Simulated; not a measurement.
# InSb: interstitial Cu, part 2 of 3

Aim: put interstitial Cu into a supercell of InSb (F-43m host), relax it, and see where its spin, its levels and any extra charge sit.

DFT PBE, scalar-relativistic, plane waves, PAW. The steps go on from the part before.

### Step 4. The neutral defect

File input.yaml:

```yaml
crystal:
  lattice:
    - [0.0, 9.7173, 9.7173]
    - [9.7173, 0.0, 9.7173]
    - [9.7173, 9.7173, 0.0]
  atoms:
    - { symbol: In, position: [0.001896566, 0.0106397079, -0.0131997755] }
    - { symbol: In, position: [-0.0010434126, -0.0013942065, 0.3331750759] }
    - { symbol: In, position: [0.0027389264, -0.0070389808, 0.6649423829] }
    - { symbol: In, position: [-0.0027615019, 0.3276012783, 0.0103350648], spin: 0.2 }
    - { symbol: In, position: [-0.0035314443, 0.3291017851, 0.3302145953] }
    - { symbol: In, position: [0.0219028223, 0.3289307244, 0.6292422971] }
    - { symbol: In, position: [-0.001292062, 0.6705734571, -0.0035909421] }
    - { symbol: In, position: [0.0051933756, 0.6722555357, 0.3189109843] }
    - { symbol: In, position: [-0.0037586934, 0.6674468877, 0.6628762095] }
    - { symbol: In, position: [0.3357283894, -0.0055352457, 0.0055211652] }
    - { symbol: In, position: [0.3341277635, -0.0003806149, 0.3338009221] }
    - { symbol: In, position: [0.3405402196, -0.0065667799, 0.6650840891] }
    - { symbol: In, position: [0.3325412035, 0.3345923634, 0.0015723304] }
    - { symbol: In, position: [0.3461929987, 0.3291840394, 0.3301932832] }
    - { symbol: In, position: [0.3200875141, 0.3284927359, 0.6848656395] }
    - { symbol: In, position: [0.3355189009, 0.6708435171, -0.0035108289] }
    - { symbol: In, position: [0.3322814551, 0.6645975001, 0.3385586569] }
    - { symbol: In, position: [0.335587816, 0.6623530034, 0.6681163226] }
    - { symbol: In, position: [0.665920318, -0.0060024169, 0.0057342179] }
    - { symbol: In, position: [0.6706996007, -0.0009578642, 0.3331470593] }
    - { symbol: In, position: [0.6626989605, 0.0024609071, 0.6739944036] }
    - { symbol: In, position: [0.6659724486, 0.3276380485, 0.0090608888] }
    - { symbol: In, position: [0.6565959207, 0.326930093, 0.3625199351] }
    - { symbol: In, position: [0.6683972779, 0.3280057001, 0.6856206549] }
    - { symbol: In, position: [0.6680995783, 0.6613808197, 0.0037785231] }
    - { symbol: In, position: [0.6663632808, 0.6644133162, 0.338777904] }
    - { symbol: In, position: [0.6744350554, 0.6682849002, 0.6627415007] }
    - { symbol: Sb, position: [0.0849242832, 0.0807273901, 0.0832912911] }
    - { symbol: Sb, position: [0.0837001659, 0.0806370899, 0.4154341282] }
    - { symbol: Sb, position: [0.0910605782, 0.0820129451, 0.7370999227] }
    - { symbol: Sb, position: [0.0807245504, 0.4208967192, 0.0806346337] }
    - { symbol: Sb, position: [0.0991809091, 0.4232050173, 0.3804052] }
    - { symbol: Sb, position: [0.0647374619, 0.4185790397, 0.7435482803], spin: 0.2 }
    - { symbol: Sb, position: [0.0852182604, 0.7614964796, 0.0692010134] }
    - { symbol: Sb, position: [0.0823103892, 0.7501480163, 0.4132542455] }
    - { symbol: Sb, position: [0.0849161453, 0.7442413742, 0.747250063] }
    - { symbol: Sb, position: [0.4157090502, 0.08497201, 0.0851933354] }
    - { symbol: Sb, position: [0.4216448697, 0.0808116514, 0.4155538261] }
    - { symbol: Sb, position: [0.4123280282, 0.0803491703, 0.7565698842] }
    - { symbol: Sb, position: [0.4187964737, 0.4209948847, 0.0805371958] }
    - { symbol: Sb, position: [0.4053866037, 0.4152966884, 0.4337223579] }
    - { symbol: Sb, position: [0.4178051071, 0.4135821859, 0.7527435579] }
    - { symbol: Sb, position: [0.4178363827, 0.7453476633, 0.0892280778] }
    - { symbol: Sb, position: [0.4164512546, 0.7501526228, 0.4186714918] }
    - { symbol: Sb, position: [0.4244837971, 0.7446882417, 0.74731714] }
    - { symbol: Sb, position: [0.7522716813, 0.0807970887, 0.0832121951] }
    - { symbol: Sb, position: [0.7486874805, 0.0796887779, 0.4246318184] }
    - { symbol: Sb, position: [0.7524587396, 0.0801049149, 0.7568590875] }
    - { symbol: Sb, position: [0.7401469421, 0.4120394459, 0.1069682631], spin: 0.2 }
    - { symbol: Sb, position: [0.7475659299, 0.4151266763, 0.4344664308] }
    - { symbol: Sb, position: [0.7750470743, 0.419466854, 0.7426299525] }
    - { symbol: Sb, position: [0.7489697049, 0.7448611309, 0.0893726718] }
    - { symbol: Sb, position: [0.7555053208, 0.7507183694, 0.4132313732] }
    - { symbol: Sb, position: [0.7468490117, 0.7537690406, 0.7540876978] }
    - { symbol: Cu, position: [0.8580682403, 0.3965861851, 0.8886727574], spin: 0.2 }
magnetization:
  spin_polarized: true
basis:
  ecutwfc: 420
  fft_grid_basis: typed
kpoints:
  mp_grid: { grid: [1, 1, 1] }
hamiltonian:
  xc: pbe
  pseudopotentials: { kind: paw }
scf:
  occupations: { method: gaussian, width: 0.05 }
output:
  forces: true
  stress: false
  eigenvalues: true
  bader: true
  write_density: true
  volumetric_format: npy
  populations: true
```

Started as:

```sh
$ dft run input.yaml --threads 8 --pin off --max-ram 16384MiB --backend cpu --events-out ev --progress --plain --runs-dir out
```

Log:

```text
Warning: RAYON_NUM_THREADS=8 ignored (pool sized by the plan → 8); use --threads N
[... 10 set-up lines as earlier in the session ...]
Crystal: 55 atoms, lattice volume = 1835.130 Å³
Basis set: ecut = 420 eV, 35749 PW (Γ), exchange–correlation on 192×192×192 points (8 copies of the dense FFT grid, shifted against one another)
Bands: 466, of which v1, the nominal top of the filled ones, is band 388 counted from 1 (387 counted from 0)
[... 2 set-up lines as earlier in the session ...]
Magnetic group: BNS 1.1 (UNI 1), of the structure as read, at distance tolerance 1.2e-4 Å
k-points: 1
[... 8 set-up lines as earlier in the session ...]
Starting moments: Σ|m| = 0.8 μB on 4 of 55 sites
[... 2 set-up lines as earlier in the session ...]
SCF iter   1: F=—  HF=-332844.075953 eV  |F-HF|=—  |Δ(HF+E_count)|=         —  Δρ=2.07e-2 (↑2.07e-2 ↓1.97e-2)  dr2=3.19e1  dr2_m=9.09e-2  M=0.407 μB ∫|m|=0.474 μB  β_m=0.30  ethr=3.10e-3  ⟨swp⟩=8.0  Hψ=3833  notcnv=0  defer=2
preconditioner: auto → Kerker (q_TF=auto, 2.363 Å⁻¹)  [metal: Δε(μ)=0.038 eV  Ē_g=12.825 eV  σ=0.050 eV  W_gap=0.41  n_scr=410 (ndim 8)  ℏωp=19.3 eV  f_vac=0.017  D(μ)=19.56/eV (n_scr^D=64)]
spin=Collinear: Kerker preconditioning applied to the charge; magnetization (m = ρ↑ − ρ↓) channel mixes plain (no charge-response kernel on spin).
SCF iter   2: F=—  HF=-332842.192916 eV  |F-HF|=—  |Δ(HF+E_count)|=    1.88e0  Δρ=1.34e-2 (↑1.14e-2 ↓1.34e-2)  dr2=1.23e1  dr2_m=1.02e-1  M=0.129 μB ∫|m|=0.175 μB  β_m=0.30  ethr=3.10e-3  ⟨swp⟩=3.0  Hψ=1874  notcnv=0  defer=134
SCF iter   3: F=—  HF=-332840.739943 eV  |F-HF|=—  |Δ(HF+E_count)|=    1.45e0  Δρ=8.95e-3 (↑8.95e-3 ↓8.29e-3)  dr2=7.22e0  dr2_m=4.57e-2  M=0.154 μB ∫|m|=0.200 μB  β_m=0.30  ethr=1.59e-3  ⟨swp⟩=2.0  Hψ=1864  notcnv=0  defer=140
[... 6 lines left out ...]
spin-set hold released at iteration 8 (site moments contracting): the magnetisation degrees of freedom join the quasi-Newton model from the next iteration; the mixer history was flushed
[... 7 lines left out ...]
SCF iter  16: F=—  HF=-332839.753341 eV  |F-HF|=—  |Δ(HF+E_count)|=   4.60e-8  Δρ=1.95e-6 (↑1.95e-6 ↓1.75e-6)  dr2=9.13e-7  dr2_m=4.72e-10  M=-0.000 μB ∫|m|=0.000 μB  β_m=0.96  ethr=3.14e-10  ⟨swp⟩=3.0  Hψ=1645  notcnv=0  defer=140
SCF iter  17: F=—  HF=-332839.753342 eV  |F-HF|=—  |Δ(HF+E_count)|=   3.89e-7  Δρ=8.36e-7 (↑8.36e-7 ↓6.93e-7)  dr2=1.81e-7  dr2_m=4.64e-10  M=-0.000 μB ∫|m|=0.000 μB  β_m=0.98  ethr=1.18e-10  ⟨swp⟩=2.0  Hψ=1020  notcnv=0  defer=140
SCF iter  18: F=-332839.753342 eV  HF=-332839.753342 eV  |F-HF|=5.88e-9  |Δ(HF+E_count)|=   1.07e-8  Δρ=2.64e-7 (↑2.42e-7 ↓2.64e-7)  dr2=2.14e-8  dr2_m=5.10e-11  M=-0.000 μB ∫|m|=0.000 μB  ethr=1.29e-11  ⟨swp⟩=13.0  Hψ=4076  notcnv=0
SCF 1 converged in 18 iterations: F = -332839.753342 eV  dr2 = 2.14e-8
iteration 18: the least curvature of the free energy that was read at this close is 0.327 (0.457 in the run's own bands): not negative
WARN: the starting moments were not kept: the SCF closed with an absolute magnetisation of 1.6e-4 μB, where they sum to 0.8 μB in size (4 sites). That is at most 0.1 of that sum. Measured as dr2_m measures the in/out step, that magnetisation stands 1.6e-10 eV from none, at or under the dr2_threshold of 1.0e-7 eV: it is no larger than a step whose dr2_m would equal this threshold. The system may hold no moment; this SCF shows only that its start led to no more than that. To try another start: raise the starting moments (crystal.atoms[].spin, magnetization.per_species, magnetization.initial_magnetization, or on a non-collinear deck that types none of these the spinor_matrix: blocks that start its atoms; where the total moment is fixed, keep their sum and leave initial_magnetization as it is; typed ones take the place of any that the run laid by itself, positive ones on a crystal's lanthanoids without a Hubbard term where scf.initial_density.shell_occupations: [] is typed) or, if the notice of its spin-set hold's release reads "site moments contracting" or "site moments show no strong build", lengthen the hold (scf.mixing.spin_hold: { on: { confirm: 4 } }). Each may lead to a state that holds a moment. A second SCF, from the converged charge density, with the starting moments and any scf.initial_density.shell_occupations laid on it anew, would have followed, and was not run: the deck does not ask for one (magnetization.retry_lost_moments is false, the default). To let it run, set magnetization.retry_lost_moments: true and run the deck again, where that key's refused combinations let it; where memory then withholds it, that run's warning says so.
SCF converged after 18 iterations
Magnetization: -0.0001 μB (387.4999 up, 387.5001 down)
Absolute magnetization: 0.0002 μB (∫|ρ↑−ρ↓|, with the PAW one-centre terms)
Spin contamination: 0.0000 ħ² per cell (⟨S²⟩ above its minimum at these occupations)
Per-site moments (μB) at R_I (Å): [(-3.670555530338443e-8, 1.1531602925800464), (-1.1331470371541286e-7, 1.150071708944682), (-1.1628619477439363e-7, 1.1512138607470448), (-1.5593138286182606e-7, 1.1031041024300634), (-1.1638933198284631e-7, 1.1505150015579966), (-5.261154607047875e-7, 1.1497208768686373), (-9.072105578749149e-8, 1.154181760737181), (-1.2556693077155523e-7, 1.155442765930218), (-2.720583998258866e-7, 1.1553259999644534), (-6.934747961547514e-8, 1.1526947993736814), (-6.113899654656379e-8, 1.150741290906437), (-1.1950480487063106e-7, 1.1513240563631544), (-1.1755976216313457e-7, 1.1518655807595422), (-1.4561119640071217e-7, 1.1501693938572717), (-6.011199128095511e-7, 1.1500260594289318), (-1.0116765081075202e-7, 1.1541992338999478), (-1.0230157017123585e-7, 1.154103461491203), (-1.0147725144011784e-7, 1.1514628562525415), (-6.314974329183578e-8, 1.1523892232858939), (-1.2233262635739667e-7, 1.1494454739529212), (-2.6459293156259257e-7, 1.1511493811634892), (-2.4688048955581754e-7, 1.1045413181628503), (-2.3926518786511007e-7, 1.1486880736904894), (-4.552875526158172e-7, 1.1490231137738123), (-1.9074722581436538e-7, 1.1565647230328195), (-9.551693817980518e-8, 1.1544927335797848), (-1.7305736099454466e-7, 1.1549312395064892), (-2.260046251181128e-6, 1.143578344405931), (-1.8076005981081813e-6, 1.1505150015579966), (-2.2222459386635682e-6, 1.1497208768686373), (-2.1341694170582278e-6, 1.1454803816499333), (-1.9065923262578885e-6, 1.1530809388978422), (-2.003624381341521e-6, 1.069837442545065), (-2.150212623578107e-6, 1.1531602925800464), (-2.131734597134378e-6, 1.150071708944682), (-2.2725033606065092e-6, 1.1512138607470448), (-1.9475965839414345e-6, 1.150741290906437), (-1.8105938843896065e-6, 1.1501693938572717), (-2.3299426518499613e-6, 1.1500260594289318), (-2.0624119265022077e-6, 1.1457302024719036), (-2.2229583367682244e-6, 1.1556224575919753), (-2.1273972598729632e-6, 1.1514628562525415), (-2.4055978881237713e-6, 1.1530445383334273), (-1.933595397902382e-6, 1.1546840607188307), (-2.284362547467384e-6, 1.1513240563631544), (-2.179871602282053e-6, 1.143196663784415), (-2.3007889704054654e-6, 1.1486880736904894), (-2.3059671443389553e-6, 1.1490231137738123), (-3.582731818698213e-6, 1.0993006858699161), (-2.3090675976236497e-6, 1.1557443156691742), (-2.352686993562024e-6, 1.0699920958226505), (-2.43179265287212e-6, 1.153129453211533), (-2.1523816272098235e-6, 1.1494454739529212), (-2.61967193745271e-6, 1.1511493811634892), (-1.5412586279957687e-6, 1.069837442545065)]
Free energy (F): -332839.753342 eV
Harris-Foulkes:  -332839.753342 eV  (|F-HF|=5.88e-9)
Internal energy: -332839.724166 eV  (E = F + TS)
E sigma→0 (E₀):  -332839.738754 eV
Entropy (-TS):   -0.029176 eV (-0.530 meV/atom)
Fermi energy:    7.654408 eV
--- Per-component energies (eV) ---
  E_band       = -7376.217410
  E_kinetic    = 12514.929631
  E_local      = -93522.300115  (includes V_loc(G=0)·N_el)
  E_nonlocal   = 20114.444584
  E_hartree    = 40505.280228
  E_xc         = -9648.253112
  E_vxc        = -5407.303150  (∫ρ·V_xc dr)
  E_paw        = -237431.186543  (= ΣΔE_a)
  E_vpaw       = -22086.559527  (= ΣTr[D̂ρ^β])
  E_aug_tail   = 0.000933  (compensation charges beyond the density's cutoff)
  E_ewald      = -65372.639770
  E_smearing   = -0.029176  (= −TS)
  E_closure    = -0.000000  (closes the sum)
  Σ components = -332839.753342   (vs F -332839.753342, Δ=0.00e0)
--- Forces (eV/Å), atoms counted from 1 ---
  atom   1  In     0.00919219    -0.00006955     0.00192441
  atom   2  In     0.00099707    -0.00220795     0.00096788
  atom   3  In     0.00258422    -0.00391473     0.01861806
  atom   4  In     0.02987884    -0.01726694     0.01610576
  atom   5  In    -0.00698982     0.00790803     0.00052483
  atom   6  In    -0.02844377    -0.03798541     0.04535003
  atom   7  In    -0.00016031    -0.01395398     0.01640012
  atom   8  In    -0.02276236    -0.00907251    -0.00516785
  atom   9  In     0.01140957    -0.01443377    -0.00746826
  atom  10  In     0.00455937    -0.00441167     0.00126733
  atom  11  In     0.00447839     0.00313871     0.00045352
  atom  12  In    -0.00509101    -0.01627103     0.00399520
  atom  13  In     0.01112411    -0.01067190     0.00518659
  atom  14  In    -0.01608862    -0.00772649    -0.00511507
  atom  15  In    -0.00267343     0.00442851    -0.00303786
  atom  16  In    -0.01072214    -0.01695072     0.00231531
  atom  17  In    -0.00081745    -0.00821665     0.00221122
  atom  18  In     0.00621142    -0.03224208     0.02051206
  atom  19  In     0.00461514    -0.00084186    -0.00158539
  atom  20  In     0.00224448    -0.01234284     0.00340712
  atom  21  In     0.00894468    -0.00530481    -0.00223369
  atom  22  In     0.03424336    -0.02124201     0.01036838
  atom  23  In    -0.01077713    -0.01155967     0.00148280
  atom  24  In     0.00226326    -0.00596730     0.00595512
  atom  25  In    -0.00868925    -0.00627256    -0.01286738
  atom  26  In    -0.00136376    -0.00741779     0.00749696
  atom  27  In     0.01530463     0.00349466     0.00638949
  atom  28  Sb    -0.01815188     0.00156364    -0.02519865
  atom  29  Sb     0.00889629    -0.00313461    -0.00178596
  atom  30  Sb    -0.00100675     0.01473277    -0.01909461
  atom  31  Sb     0.00498422     0.01528610    -0.00334124
  atom  32  Sb     0.03353541     0.00588300    -0.00741943
  atom  33  Sb    -0.00355542     0.01568344     0.00785369
  atom  34  Sb     0.00404610     0.03817841    -0.03736361
  atom  35  Sb    -0.00469813     0.00790265    -0.00177201
  atom  36  Sb    -0.00427755     0.01569455    -0.01327036
  atom  37  Sb    -0.01648173     0.00661403    -0.00918687
  atom  38  Sb     0.00727695     0.00118838     0.00025023
  atom  39  Sb    -0.00215317     0.00845728     0.01460282
  atom  40  Sb     0.01338835     0.00063161    -0.00965064
  atom  41  Sb     0.01634789     0.00311980    -0.00763358
  atom  42  Sb    -0.01408645     0.00861532    -0.01228514
  atom  43  Sb    -0.00481769     0.00900545     0.01040073
  atom  44  Sb     0.00953451     0.01034565    -0.01038811
  atom  45  Sb     0.00111216     0.02435637    -0.00417000
  atom  46  Sb    -0.02172121     0.02988675    -0.00288904
  atom  47  Sb    -0.00058360     0.00534229     0.00715092
  atom  48  Sb    -0.01325115    -0.00640922    -0.00851998
  atom  49  Sb    -0.02291871     0.00887347     0.01080275
  atom  50  Sb     0.00962519     0.01078320     0.00773446
  atom  51  Sb     0.01370490     0.00244778    -0.02113055
  atom  52  Sb     0.00078883     0.00787649    -0.00053877
  atom  53  Sb    -0.02375967     0.00991909     0.00218367
  atom  54  Sb    -0.00804996     0.00772873    -0.00302696
  atom  55  Cu     0.00280942    -0.01320444     0.00423180
  max |Σ_I F_I| component: 8.83e-6 eV/Å
--- Band table (eV) ---
[... 2 lines left out ...]
--- Löwdin populations: 55 sites ---
  site symbol       q [e]    m [muB]
     0     In     12.9994     0.0000
     1     In     12.9877     0.0000
     2     In     12.9872     0.0000
     3     In     13.0691     0.0000
     4     In     12.9875     0.0000
     5     In     12.9880    -0.0000
     6     In     12.9942     0.0000
     7     In     12.9850     0.0000
     8     In     12.9964    -0.0000
     9     In     12.9923     0.0000
    10     In     12.9876     0.0000
    11     In     12.9873     0.0000
    12     In     12.9977     0.0000
    13     In     12.9874     0.0000
    14     In     12.9828    -0.0000
    15     In     12.9941     0.0000
    16     In     12.9921     0.0000
    17     In     12.9912     0.0000
    18     In     12.9920     0.0000
    19     In     12.9877     0.0000
    20     In     13.0020     0.0000
    21     In     13.0684    -0.0000
    22     In     12.9780     0.0000
    23     In     12.9819    -0.0000
    24     In     13.0123     0.0000
    25     In     12.9920     0.0000
    26     In     12.9961     0.0000
    27     Sb     14.9710    -0.0000
    28     Sb     14.9775    -0.0000
    29     Sb     14.9727    -0.0000
    30     Sb     14.9484    -0.0000
    31     Sb     14.9864    -0.0000
    32     Sb     15.0586    -0.0000
    33     Sb     14.9694    -0.0000
    34     Sb     14.9743    -0.0000
    35     Sb     14.9736    -0.0000
    36     Sb     14.9784    -0.0000
    37     Sb     14.9775    -0.0000
    38     Sb     14.9744    -0.0000
    39     Sb     14.9485    -0.0000
    40     Sb     14.9632    -0.0000
    41     Sb     14.9872    -0.0000
    42     Sb     14.9695    -0.0000
    43     Sb     14.9764    -0.0000
    44     Sb     14.9736    -0.0000
    45     Sb     14.9708    -0.0000
    46     Sb     14.9729    -0.0000
    47     Sb     14.9744    -0.0000
    48     Sb     15.0402    -0.0000
    49     Sb     14.9640    -0.0000
    50     Sb     15.0590    -0.0000
    51     Sb     14.9696    -0.0000
    52     Sb     14.9743    -0.0000
    53     Sb     14.9678    -0.0000
    54     Cu     18.4535    -0.0000
  spilling = 0.001491 (of n_electrons = 775.000000)
--- Bader charges: 55 sites ---
  site symbol  charge [e]  shift [e]    m [muB]
     0     In      0.4996     0.0006     0.0000
     1     In      0.5015     0.0006     0.0000
     2     In      0.5036     0.0006     0.0000
     3     In      0.4630     0.0003     0.0000
     4     In      0.5008     0.0006     0.0000
     5     In      0.5002     0.0005     0.0000
     6     In      0.5002     0.0006     0.0000
     7     In      0.5089     0.0006     0.0000
     8     In      0.4984     0.0006     0.0000
     9     In      0.4992     0.0006     0.0000
    10     In      0.5072     0.0006     0.0000
    11     In      0.5035     0.0006     0.0000
    12     In      0.4954     0.0005     0.0000
    13     In      0.5008     0.0006     0.0000
    14     In      0.4921     0.0004     0.0000
    15     In      0.5003     0.0006     0.0000
    16     In      0.5017     0.0006     0.0000
    17     In      0.5029     0.0006     0.0000
    18     In      0.4994     0.0006     0.0000
    19     In      0.5015     0.0006     0.0000
    20     In      0.4865     0.0006     0.0000
    21     In      0.4640     0.0003     0.0000
    22     In      0.4896     0.0004     0.0000
    23     In      0.4927     0.0004     0.0000
    24     In      0.4905     0.0006     0.0000
    25     In      0.5018     0.0006     0.0000
    26     In      0.4984     0.0006     0.0000
    27     Sb     -0.4924     0.0006     0.0000
    28     Sb     -0.5078     0.0006     0.0000
    29     Sb     -0.4994     0.0006     0.0000
    30     Sb     -0.4710     0.0006     0.0000
    31     Sb     -0.5130     0.0006     0.0000
    32     Sb     -0.4771     0.0013     0.0000
    33     Sb     -0.4975     0.0006     0.0000
    34     Sb     -0.5029     0.0006     0.0000
    35     Sb     -0.5037     0.0006     0.0000
    36     Sb     -0.5076     0.0006     0.0000
    37     Sb     -0.5078     0.0006     0.0000
    38     Sb     -0.5019     0.0006     0.0000
    39     Sb     -0.4710     0.0006     0.0000
    40     Sb     -0.4811     0.0005     0.0000
    41     Sb     -0.5073     0.0005     0.0000
    42     Sb     -0.4967     0.0006     0.0000
    43     Sb     -0.5066     0.0006     0.0000
    44     Sb     -0.5038     0.0006     0.0000
    45     Sb     -0.4921     0.0006     0.0000
    46     Sb     -0.4963     0.0006     0.0000
    47     Sb     -0.5016     0.0006     0.0000
    48     Sb     -0.4825     0.0008     0.0000
    49     Sb     -0.4819     0.0005     0.0000
    50     Sb     -0.4777     0.0013     0.0000
    51     Sb     -0.4967     0.0006     0.0000
    52     Sb     -0.5029     0.0006     0.0000
    53     Sb     -0.4924     0.0006     0.0000
    54     Cu     -0.0313     0.0027     0.0000
  estimated error of the sums over rays = 4.8e-4 e
```

It took 3.5 min on 8 threads of Arm Neoverse V2, shared host; peak memory 4.7 GiB.

Density of the defect cell less that of the perfect one in a lattice plane of the grid's cell (edges 13.74 and 13.74 Å, at 0.327 of the third edge), which holds In.

Ten even steps from ' ' (-5.36 e/Å³) to '@' (6.08 e/Å³):
```
==--======================================++====
==========================================++++==
================================================
================================================
==============++==============++++==============
  ==========++##**==============%%**==========..
==++============::::==========--..--============
**@@++==========================================
================================================
================================================
================================================
============================++##**==============
----==========--==++============++============++
**================**++==========..::==========++
================================================
================================================
================================================
================================================
++============================++++============++
================================================
```
Columns run along the first of these edges and rows up along the second, over one cell in 24 and 20 even steps from the bottom left corner. Atoms in the plane (fractional): In at (1.00, 0.01), In at (1.00, 0.33), In at (0.02, 0.63), In at (0.33, 0.00), In at (0.35, 0.33), In at (0.32, 0.68), In at (0.67, 0.01), In at (0.66, 0.36), In at (0.67, 0.69).

[end of part 2 of 3]
